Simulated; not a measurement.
# MnPt: magnetic states, part 2 of 4

The task, for MnPt: find which magnetic order is lowest.

DFT PBE, scalar-relativistic, plane waves, PAW. Earlier steps stand in the parts before.

## 5. Start: large parallel starting moments

input.yaml reads:

```yaml
crystal:
  lattice:
    - [2.83, 0.0, 0.0]
    - [0.0, 2.83, 0.0]
    - [0.0, 0.0, 3.66]
  atoms:
    - { symbol: Mn, position: [0.0, 0.0, 0.0], spin: 5.0 }
    - { symbol: Pt, position: [0.5, 0.5, 0.5] }
basis:
  ecutwfc: 420
kpoints:
  mp_grid: { grid: [14, 14, 12] }
hamiltonian:
  xc: pbe
scf:
  occupations: { method: gaussian, width: 0.1 }
  lower_state_search: "off"
output:
  forces: true
  stress: true
  eigenvalues: true
  populations: true
  write_density: true
  write_potential: true
  elf: true
  volumetric_format: npy
magnetization:
  spin_polarized: true
```

Command:

```sh
dft run input.yaml --threads 1 --pin off --max-ram 2560MiB --backend cpu --events-out ev --progress --plain --runs-dir out
```

Log:

```text
Warning: RAYON_NUM_THREADS=1 ignored (pool sized by the plan → 1); use --threads N
Engine: dft, aarch64-unknown-linux-gnu
Pseudopotentials: kind: paw
Pseudopotential: Mn, paw, valence charge 15, recommended cutoff 420 eV (normal), Mn.paw
Pseudopotential: Pt, paw, valence charge 18, recommended cutoff 420 eV (normal), Pt.paw
Functional definition: PBE
  parameter kappa = 0.804
  parameter beta = 0.06672455060314922
  exchange = pbe_x(kappa = kappa, mu = beta*pi^2/3)
  correlation = pbe_c(beta = beta)
Crystal: 2 atoms, lattice volume = 29.313 Å³
Basis set: ecut = 420 eV, 545 PW (Γ), exchange–correlation on 40×40×50 points (8 copies of the dense FFT grid, shifted against one another)
Bands: 23, of which v1, the nominal top of the filled ones, is band 17 counted from 1 (16 counted from 0)
Symmetry: 16 space group operations
Space group: P4/mmm (ITA 123), of the structure as read, at distance tolerance 3.1e-5 Å
Magnetic group: BNS 123.339 (UNI 999), of the structure as read, at distance tolerance 3.1e-5 Å
k-points: 252 of 2352
Non-local potential: Mn, projectors of the file, l = 0: 3, l = 1: 2, l = 2: 3, l = 3: 1
Non-local potential: Pt, projectors of the file, l = 0: 3, l = 1: 2, l = 2: 2, l = 3: 1
PAW form: soft (Blöchl's): semilocal exchange-correlation on the pseudo side does not see the compensation charge
PAW one-centre angular grid: Mn, 590 points (default); XC on 64 Gauss nodes
PAW one-centre angular grid: Pt, 590 points (default); XC on 64 Gauss nodes
Initial density: superposition of atomic densities (chi_scale 0.1, normalization cell)
Starting moments: Σ|m| = 5 μB on 1 of 2 sites
Initial wavefunctions: pseudopotential atomic-orbital guess
Functional: x = pbe(κ = 0.804, μ = 0.2195149727645171), c = pbe(β = 0.06672455060314922)
SCF iter   1: F=—  HF=-16423.511046 eV  |F-HF|=—  |Δ(HF+E_count)|=         —  Δρ=1.38e-1 (↑5.87e-2 ↓1.38e-1)  dr2=1.11e1  dr2_m=1.33e0  M=3.754 μB ∫|m|=3.828 μB  β_m=0.30  ethr=3.10e-3  ⟨swp⟩=4.3  Hψ=42006  notcnv=0
preconditioner: auto → none  [metal: Δε(μ)=0.001 eV  Ē_g=9.091 eV  σ=0.100 eV  W_gap=0.01  n_scr=6 (ndim 8)  ℏωp=28.3 eV  f_vac=0.000  D(μ)=2.75/eV (n_scr^D=36)  sad-step TF]
SCF iter   2: F=—  HF=-16422.433199 eV  |F-HF|=—  |Δ(HF+E_count)|=    1.08e0  Δρ=6.30e-2 (↑6.30e-2 ↓4.77e-2)  dr2=5.20e-1  dr2_m=6.95e-1  M=4.305 μB ∫|m|=4.354 μB  β_m=0.30  ethr=3.10e-3  ⟨swp⟩=2.8  Hψ=23376  notcnv=0  defer=697
SCF iter   3: F=—  HF=-16422.377660 eV  |F-HF|=—  |Δ(HF+E_count)|=   5.55e-2  Δρ=3.87e-2 (↑2.87e-2 ↓3.87e-2)  dr2=1.04e-1  dr2_m=2.85e-1  M=4.319 μB ∫|m|=4.376 μB  β_m=0.30  ethr=1.58e-3  ⟨swp⟩=2.4  Hψ=19828  notcnv=0  defer=700
Mixer restart at iter 3: flushing history
spin-set hold released at iteration 3 (the charge has settled, or the pull on large starting moments outlasts its swing): the magnetisation degrees of freedom join the quasi-Newton model from the next iteration; the mixer history was flushed
SCF iter   4: F=—  HF=-16422.418550 eV  |F-HF|=—  |Δ(HF+E_count)|=   4.09e-2  Δρ=3.20e-2 (↑3.20e-2 ↓1.84e-2)  dr2=1.03e-1  dr2_m=1.60e-1  M=4.350 μB ∫|m|=4.406 μB  β_m=0.46  ethr=3.15e-4  ⟨swp⟩=2.1  Hψ=17463  notcnv=0  defer=713
SCF iter   5: F=—  HF=-16422.485659 eV  |F-HF|=—  |Δ(HF+E_count)|=   6.71e-2  Δρ=3.30e-2 (↑6.51e-3 ↓3.30e-2)  dr2=4.09e-1  dr2_m=8.27e-2  M=4.236 μB ∫|m|=4.313 μB  β_m=0.37  ethr=3.13e-4  ⟨swp⟩=2.4  Hψ=20404  notcnv=0  defer=714
SCF iter   6: F=—  HF=-16422.461833 eV  |F-HF|=—  |Δ(HF+E_count)|=   2.38e-2  Δρ=7.69e-3 (↑7.69e-3 ↓4.09e-3)  dr2=4.04e-3  dr2_m=8.96e-3  M=4.252 μB ∫|m|=4.332 μB  β_m=0.40  ethr=3.13e-4  ⟨swp⟩=2.2  Hψ=18474  notcnv=0  defer=714
SCF iter   7: F=—  HF=-16422.463886 eV  |F-HF|=—  |Δ(HF+E_count)|=   2.05e-3  Δρ=1.34e-3 (↑1.34e-3 ↓1.04e-3)  dr2=3.43e-4  dr2_m=1.21e-4  M=4.228 μB ∫|m|=4.315 μB  β_m=0.69  ethr=1.22e-5  ⟨swp⟩=2.1  Hψ=19368  notcnv=0  defer=715
SCF iter   8: F=—  HF=-16422.464127 eV  |F-HF|=—  |Δ(HF+E_count)|=   2.41e-4  Δρ=6.07e-4 (↑1.99e-4 ↓6.07e-4)  dr2=2.88e-4  dr2_m=1.39e-5  M=4.221 μB ∫|m|=4.309 μB  β_m=0.70  ethr=1.04e-6  ⟨swp⟩=2.3  Hψ=18797  notcnv=0  defer=715
SCF iter   9: F=—  HF=-16422.464098 eV  |F-HF|=—  |Δ(HF+E_count)|=   2.92e-5  Δρ=8.69e-5 (↑6.60e-5 ↓8.69e-5)  dr2=5.94e-6  dr2_m=4.43e-7  M=4.222 μB ∫|m|=4.310 μB  β_m=0.75  ethr=8.73e-7  ⟨swp⟩=1.0  Hψ=10896  notcnv=0  defer=715
SCF iter  10: F=—  HF=-16422.464090 eV  |F-HF|=—  |Δ(HF+E_count)|=   7.54e-6  Δρ=2.08e-5 (↑1.41e-5 ↓2.08e-5)  dr2=2.38e-7  dr2_m=4.17e-8  M=4.222 μB ∫|m|=4.310 μB  β_m=0.78  ethr=1.80e-8  ⟨swp⟩=1.4  Hψ=11807  notcnv=0  defer=715
SCF iter  11: F=-16422.464090 eV  HF=-16422.464090 eV  |F-HF|=1.02e-9  |Δ(HF+E_count)|=   1.80e-8  Δρ=4.49e-6 (↑4.49e-6 ↓4.30e-6)  dr2=3.45e-9  dr2_m=4.16e-9  M=4.222 μB ∫|m|=4.310 μB  ethr=3.03e-10  ⟨swp⟩=10.3  Hψ=69440  notcnv=0
SCF 1 converged in 11 iterations: F = -16422.464090 eV  dr2 = 3.45e-9
SCF converged after 11 iterations
Magnetization: 4.2217 μB (18.6108 up, 14.3892 down)
Absolute magnetization: 4.3109 μB (∫|ρ↑−ρ↓|, with the PAW one-centre terms)
Spin contamination: 0.0910 ħ² per cell (⟨S²⟩ above its minimum at these occupations)
Per-site moments (μB) at R_I (Å): [(3.7535042536211423, 1.1185787683205417), (0.3857482885104487, 1.1185787683205417)]
Free energy (F): -16422.464090 eV
Harris-Foulkes:  -16422.464090 eV  (|F-HF|=1.02e-9)
Internal energy: -16422.457116 eV  (E = F + TS)
E sigma→0 (E₀):  -16422.460603 eV
Entropy (-TS):   -0.006974 eV (-3.487 meV/atom)
Fermi energy:    19.417090 eV
--- Per-component energies (eV) ---
  E_band       = -369.930381
  E_kinetic    = 939.607558
  E_local      = -3343.255715  (includes V_loc(G=0)·N_el)
  E_nonlocal   = 446.773667
  E_hartree    = 1313.504075
  E_xc         = -375.021695
  E_vxc        = -447.713089  (∫ρ·V_xc dr)
  E_paw        = -10757.519447  (= ΣΔE_a)
  E_vpaw       = -592.349186  (= ΣTr[D̂ρ^β])
  E_aug_tail   = 0.000181  (compensation charges beyond the density's cutoff)
  E_ewald      = -4646.545741
  E_smearing   = -0.006974  (= −TS)
  E_closure    = -0.000000  (closes the sum)
  Σ components = -16422.464090   (vs F -16422.464090, Δ=0.00e0)
--- Forces (eV/Å), atoms counted from 1 ---
  atom   1  Mn    -0.00000000     0.00000000     0.00000000
  atom   2  Pt     0.00000000    -0.00000000     0.00000000
  max |Σ_I F_I| component: 5.48e-29 eV/Å
--- Stress (GPa, compression-positive) ---
        6.665463       0.000000       0.000000
        0.000000       6.665463       0.000000
        0.000000       0.000000       0.781547
  P = ⅓ Tr σ = 4.7042 GPa (47.042 kbar)
--- Band table (eV; the first three rows and the last of 504) ---
  k-point 0 ↑: bands = ["-79.0696", "-61.5849", "-33.3167", "-33.2309", "-33.2309", "-30.2880", "-30.2875", "-30.2875", "10.1196", "13.3768", "13.5553", "16.1451", "16.1451", "16.8007", "17.4457", "18.0770", "18.9967", "19.3273", "19.3273", "22.3272", "29.6849", "29.8671", "29.8671"]
  k-point 1 ↑: bands = ["-79.0696", "-61.5850", "-33.3167", "-33.2307", "-33.2307", "-30.2891", "-30.2877", "-30.2877", "10.2126", "13.4169", "13.5883", "16.1774", "16.1774", "16.7499", "17.4688", "18.0396", "18.9689", "19.2330", "19.2330", "21.8546", "30.0659", "30.0659", "30.2645"]
  k-point 2 ↑: bands = ["-79.0696", "-61.5850", "-33.3166", "-33.2302", "-33.2302", "-30.2923", "-30.2883", "-30.2883", "10.4847", "13.5280", "13.6839", "16.2741", "16.2741", "16.6062", "17.5368", "17.9308", "18.8882", "18.9741", "18.9741", "20.7621", "30.6357", "30.6357", "31.6603"]
  k-point 251 ↓: bands = ["-78.8060", "-57.4636", "-33.1087", "-33.1087", "-32.9832", "-26.3601", "-26.3601", "-26.2793", "14.0991", "15.0170", "15.0170", "17.9873", "18.0075", "18.6910", "18.6910", "19.9443", "21.5651", "22.5466", "26.5797", "27.2522", "27.2522", "28.5664", "28.5664"]
--- Löwdin populations: 2 sites ---
  site symbol       q [e]    m [muB]
     0     Mn     14.5165     3.9139
     1     Pt     18.1080     0.3663
  spilling = 0.011379 (of n_electrons = 33.000000)
```

It took 29 s on 1 thread of Arm Neoverse V1, shared host; peak memory 0.49 GiB.

Per atom:

```
atom  moment in the atom's sphere (μB)  Löwdin electrons
 Mn1                              3.75             14.52
 Pt2                              0.39             18.11
```

The Löwdin counts miss 0.38 of the 33 electrons, which the atomic orbitals do not span, so they are no charges.

Density in a lattice plane of the grid's cell (edges 2.83 and 3.66 Å, at 0.000 of the third edge), which holds Mn.

Ten even steps from ' ' (0.14 e/Å³) to '@' (28.53 e/Å³):
```
%%**==::..                  ..::==**
==--::..                      ..::--
......                          ....
                                    
                                    
                                    
                                    
                                    
                                    
                                    
                                    
                                    
                                    
                                    
                                    
                                    
......                          ....
==--::..                      ..::--
%%**==::..                  ..::==**
@@%%++--..                  ..--++%%
```
Columns run along the first of these edges and rows up along the second, over one cell in 18 and 20 even steps from the bottom left corner. Atoms in the plane (fractional): Mn at (0.00, 0.00).

ELF in the same plane.

Ten even steps from ' ' (0.12) to '@' (0.90):
```
@@@@%%**==..              ..==**%%@@
%%##**++--..    ......    ..--++**##
**++==--..    ....::....    ..--==++
--::::..    ....::::::....    ..::::
          ....::::::::::....        
        ....::::::::::::::....      
      ....::::::::::::::::::....    
      ....::::::::::::::::::....    
    ......::::::::::::::::::......  
    ......::::::::::::::::::......  
    ......::::::::::::::::::......  
      ....::::::::::::::::::....    
      ....::::::::::::::::::....    
        ....::::::::::::::....      
          ....::::::::::....        
--::::..    ....::::::....    ..::::
**++==--..    ....::....    ..--==++
%%##**++--..    ......    ..--++**##
@@@@%%**==..              ..==**%%@@
@@@@%%##==::              ::==##%%@@
```
Columns run along the first of these edges and rows up along the second, over one cell in 18 and 20 even steps from the bottom left corner. Atoms in the plane (fractional): Mn at (0.00, 0.00).

Both are smooth fields of the valence electrons: close to the nuclei they are not physical.

Spin density (up less down) in a lattice plane of the grid's cell (edges 2.83 and 3.66 Å, at 0.000 of the third edge), which holds Mn.

Values in e/Å³, 12 rows by 10 columns:
```
 4.52  2.76  0.82  0.24  0.07  0.04  0.07  0.24  0.82  2.76
 1.18  0.76  0.29  0.11  0.03  0.02  0.03  0.11  0.29  0.76
 0.25  0.19  0.09  0.03  0.00  0.00  0.00  0.03  0.09  0.19
 0.06  0.04  0.02  0.00 -0.01 -0.01 -0.01  0.00  0.02  0.04
 0.01  0.00  0.00 -0.01 -0.01 -0.01 -0.01 -0.01  0.00  0.00
 0.00  0.00 -0.01 -0.01 -0.01 -0.01 -0.01 -0.01 -0.01  0.00
 0.01  0.00  0.00 -0.01 -0.01 -0.01 -0.01 -0.01  0.00  0.00
 0.06  0.04  0.02  0.00 -0.01 -0.01 -0.01  0.00  0.02  0.04
 0.25  0.19  0.09  0.03  0.00  0.00  0.00  0.03  0.09  0.19
 1.18  0.76  0.29  0.11  0.03  0.02  0.03  0.11  0.29  0.76
 4.52  2.76  0.82  0.24  0.07  0.04  0.07  0.24  0.82  2.76
 7.86  4.84  1.38  0.35  0.09  0.05  0.09  0.35  1.38  4.84
```
Columns run along the first of these edges and rows up along the second, over one cell in 10 and 12 even steps from the bottom left corner. Atoms in the plane (fractional): Mn at (0.00, 0.00).

Read-out: -8211.2303 eV/atom at zero smearing, pressure 4.70 GPa and no gap on the mesh. Site moments in spheres: Mn +3.75, Pt +0.39 μB; cell moment 4.22 μB.

## 6. Start: antiferromagnetic, doubled cell, propagation vector (0, 0, 1/2)

input.yaml reads:

```yaml
crystal:
  lattice:
    - [2.83, 0.0, 0.0]
    - [0.0, 2.83, 0.0]
    - [0.0, 0.0, 7.32]
  atoms:
    - { symbol: Mn, position: [0.0, 0.0, 0.0], spin: 4.0 }
    - { symbol: Pt, position: [0.5, 0.5, 0.25] }
    - { symbol: Mn, position: [0.0, 0.0, 0.5], spin: -4.0 }
    - { symbol: Pt, position: [0.5, 0.5, 0.75] }
basis:
  ecutwfc: 420
kpoints:
  mp_grid: { grid: [14, 14, 6] }
hamiltonian:
  xc: pbe
scf:
  occupations: { method: gaussian, width: 0.1 }
  lower_state_search: "off"
output:
  forces: true
  stress: true
  eigenvalues: true
  populations: true
magnetization:
  spin_polarized: true
```

Command:

```sh
dft run input.yaml --threads 1 --pin off --max-ram 2560MiB --backend cpu --events-out ev --progress --plain --runs-dir out
```

Log:

```text
[... 41 lines left out ...]
SCF 1 converged in 10 iterations: F = -32845.062968 eV  dr2 = 4.78e-8
SCF converged after 10 iterations
Magnetization: 0.0000 μB (33.0000 up, 33.0000 down)
Absolute magnetization: 8.1183 μB (∫|ρ↑−ρ↓|, with the PAW one-centre terms)
Spin contamination: 4.1765 ħ² per cell (⟨S²⟩ above its minimum at these occupations)
Per-site moments (μB) at R_I (Å): [(3.7409811025274378, 1.1185787683205417), (6.857293968979573e-16, 1.1185787683205417), (-3.7409811025274378, 1.1185787683205417), (-6.534141594699888e-16, 1.1185787683205417)]
Free energy (F): -32845.062968 eV
Harris-Foulkes:  -32845.062968 eV  (|F-HF|=1.50e-8)
Internal energy: -32845.049482 eV  (E = F + TS)
E sigma→0 (E₀):  -32845.056225 eV
Entropy (-TS):   -0.013486 eV (-3.372 meV/atom)
Fermi energy:    19.520650 eV
--- Per-component energies (eV) ---
  E_band       = -741.197563
  E_kinetic    = 1878.897222
  E_local      = -6684.612699  (includes V_loc(G=0)·N_el)
  E_nonlocal   = 892.779975
  E_hartree    = 2625.803768
  E_xc         = -750.152641
  E_vxc        = -895.563512  (∫ρ·V_xc dr)
  E_paw        = -21514.673986  (= ΣΔE_a)
  E_vpaw       = -1184.303837  (= ΣTr[D̂ρ^β])
  E_aug_tail   = 0.000361  (compensation charges beyond the density's cutoff)
  E_ewald      = -9293.091481
  E_smearing   = -0.013486  (= −TS)
  E_closure    = -0.000000  (closes the sum)
  Σ components = -32845.062968   (vs F -32845.062968, Δ=0.00e0)
--- Forces (eV/Å), atoms counted from 1 ---
  atom   1  Mn    -0.00000000    -0.00000000     0.00000000
  atom   2  Pt     0.00000000    -0.00000000    -0.00000000
  atom   3  Mn    -0.00000000     0.00000000     0.00000000
  atom   4  Pt     0.00000000     0.00000000     0.00000000
  max |Σ_I F_I| component: 9.29e-29 eV/Å
--- Stress (GPa, compression-positive) ---
        3.938975       0.000000       0.000000
        0.000000       3.938975       0.000000
        0.000000       0.000000       2.773310
  P = ⅓ Tr σ = 3.5504 GPa (35.504 kbar)
--- Band table (eV; the first three rows and the last of 288) ---
  k-point 0 ↑: bands = ["-79.0054", "-79.0053", "-61.5740", "-57.4902", "-33.2463", "-33.2445", "-33.1202", "-33.1202", "-33.1181", "-33.1181", "-30.2940", "-30.2940", "-30.2521", "-26.2796", "-26.2702", "-26.2702", "10.2874", "12.2739", "13.5939", "13.7992", "14.3453", "14.4275", "16.3155", "16.4611", "16.4611", "17.1305", "17.2005", "17.2005", "17.6480", "17.8673", "18.4319", "18.4839", "18.4839", "18.7441", "19.6167", "21.0475", "21.5759", "21.5759", "21.8341", "22.5436", "30.1156", "30.1156", "30.3381", "34.7598", "34.9828"]
  k-point 1 ↑: bands = ["-79.0054", "-79.0053", "-61.5740", "-57.4902", "-33.2464", "-33.2444", "-33.1201", "-33.1201", "-33.1182", "-33.1182", "-30.2940", "-30.2940", "-30.2521", "-26.2796", "-26.2702", "-26.2702", "10.3778", "12.0640", "13.6244", "13.8225", "14.3084", "14.4015", "16.3366", "16.4698", "16.4698", "17.1693", "17.1693", "17.4153", "17.6530", "17.9333", "18.4074", "18.5281", "18.5281", "18.7646", "19.6078", "21.0010", "21.5343", "21.5343", "21.8329", "22.1478", "30.3229", "30.3229", "30.8815", "34.1548", "34.1548"]
  k-point 2 ↑: bands = ["-79.0054", "-79.0053", "-61.5740", "-57.4902", "-33.2467", "-33.2442", "-33.1198", "-33.1198", "-33.1186", "-33.1186", "-30.2940", "-30.2940", "-30.2521", "-26.2796", "-26.2702", "-26.2702", "10.6386", "11.5960", "13.6924", "13.8822", "14.2223", "14.3314", "16.3781", "16.4889", "16.4889", "17.1090", "17.1090", "17.6635", "17.7563", "18.3645", "18.4839", "18.6148", "18.6148", "18.7992", "19.5899", "20.6212", "21.4501", "21.4501", "21.4881", "21.8306", "30.9096", "30.9096", "32.2011", "32.9502", "32.9502"]
  k-point 143 ↓: bands = ["-78.9889", "-78.9889", "-61.5553", "-57.4693", "-33.3014", "-33.3014", "-33.2998", "-33.2998", "-33.2050", "-33.2049", "-30.3844", "-30.3844", "-30.2383", "-26.3730", "-26.3730", "-26.2587", "13.4860", "13.6843", "14.3855", "14.3855", "14.4910", "14.7833", "14.7833", "15.5449", "17.5467", "17.5467", "18.2395", "18.4606", "18.6413", "19.3047", "19.3047", "19.6978", "19.6978", "20.1088", "21.9357", "22.5391", "23.5785", "23.5785", "24.2145", "24.2145", "26.1382", "26.8868", "27.7912", "29.2352", "29.7067"]
--- Löwdin populations: 4 sites ---
  site symbol       q [e]    m [muB]
     0     Mn     14.5281     3.9584
     1     Pt     18.1099     0.0000
     2     Mn     14.5281    -3.9584
     3     Pt     18.1099     0.0000
  spilling = 0.010971 (of n_electrons = 66.000000)
```

Wall time 30 s (1 thread of Arm Neoverse V1, shared host); peak memory 0.65 GiB.

Result: -8211.2641 eV/atom at zero smearing, pressure 3.55 GPa and no gap on the mesh. Site moments in spheres: Mn +3.74, Mn -3.74 μB; cell moment 0.00 μB.

(Continued in part 3 of 4.)
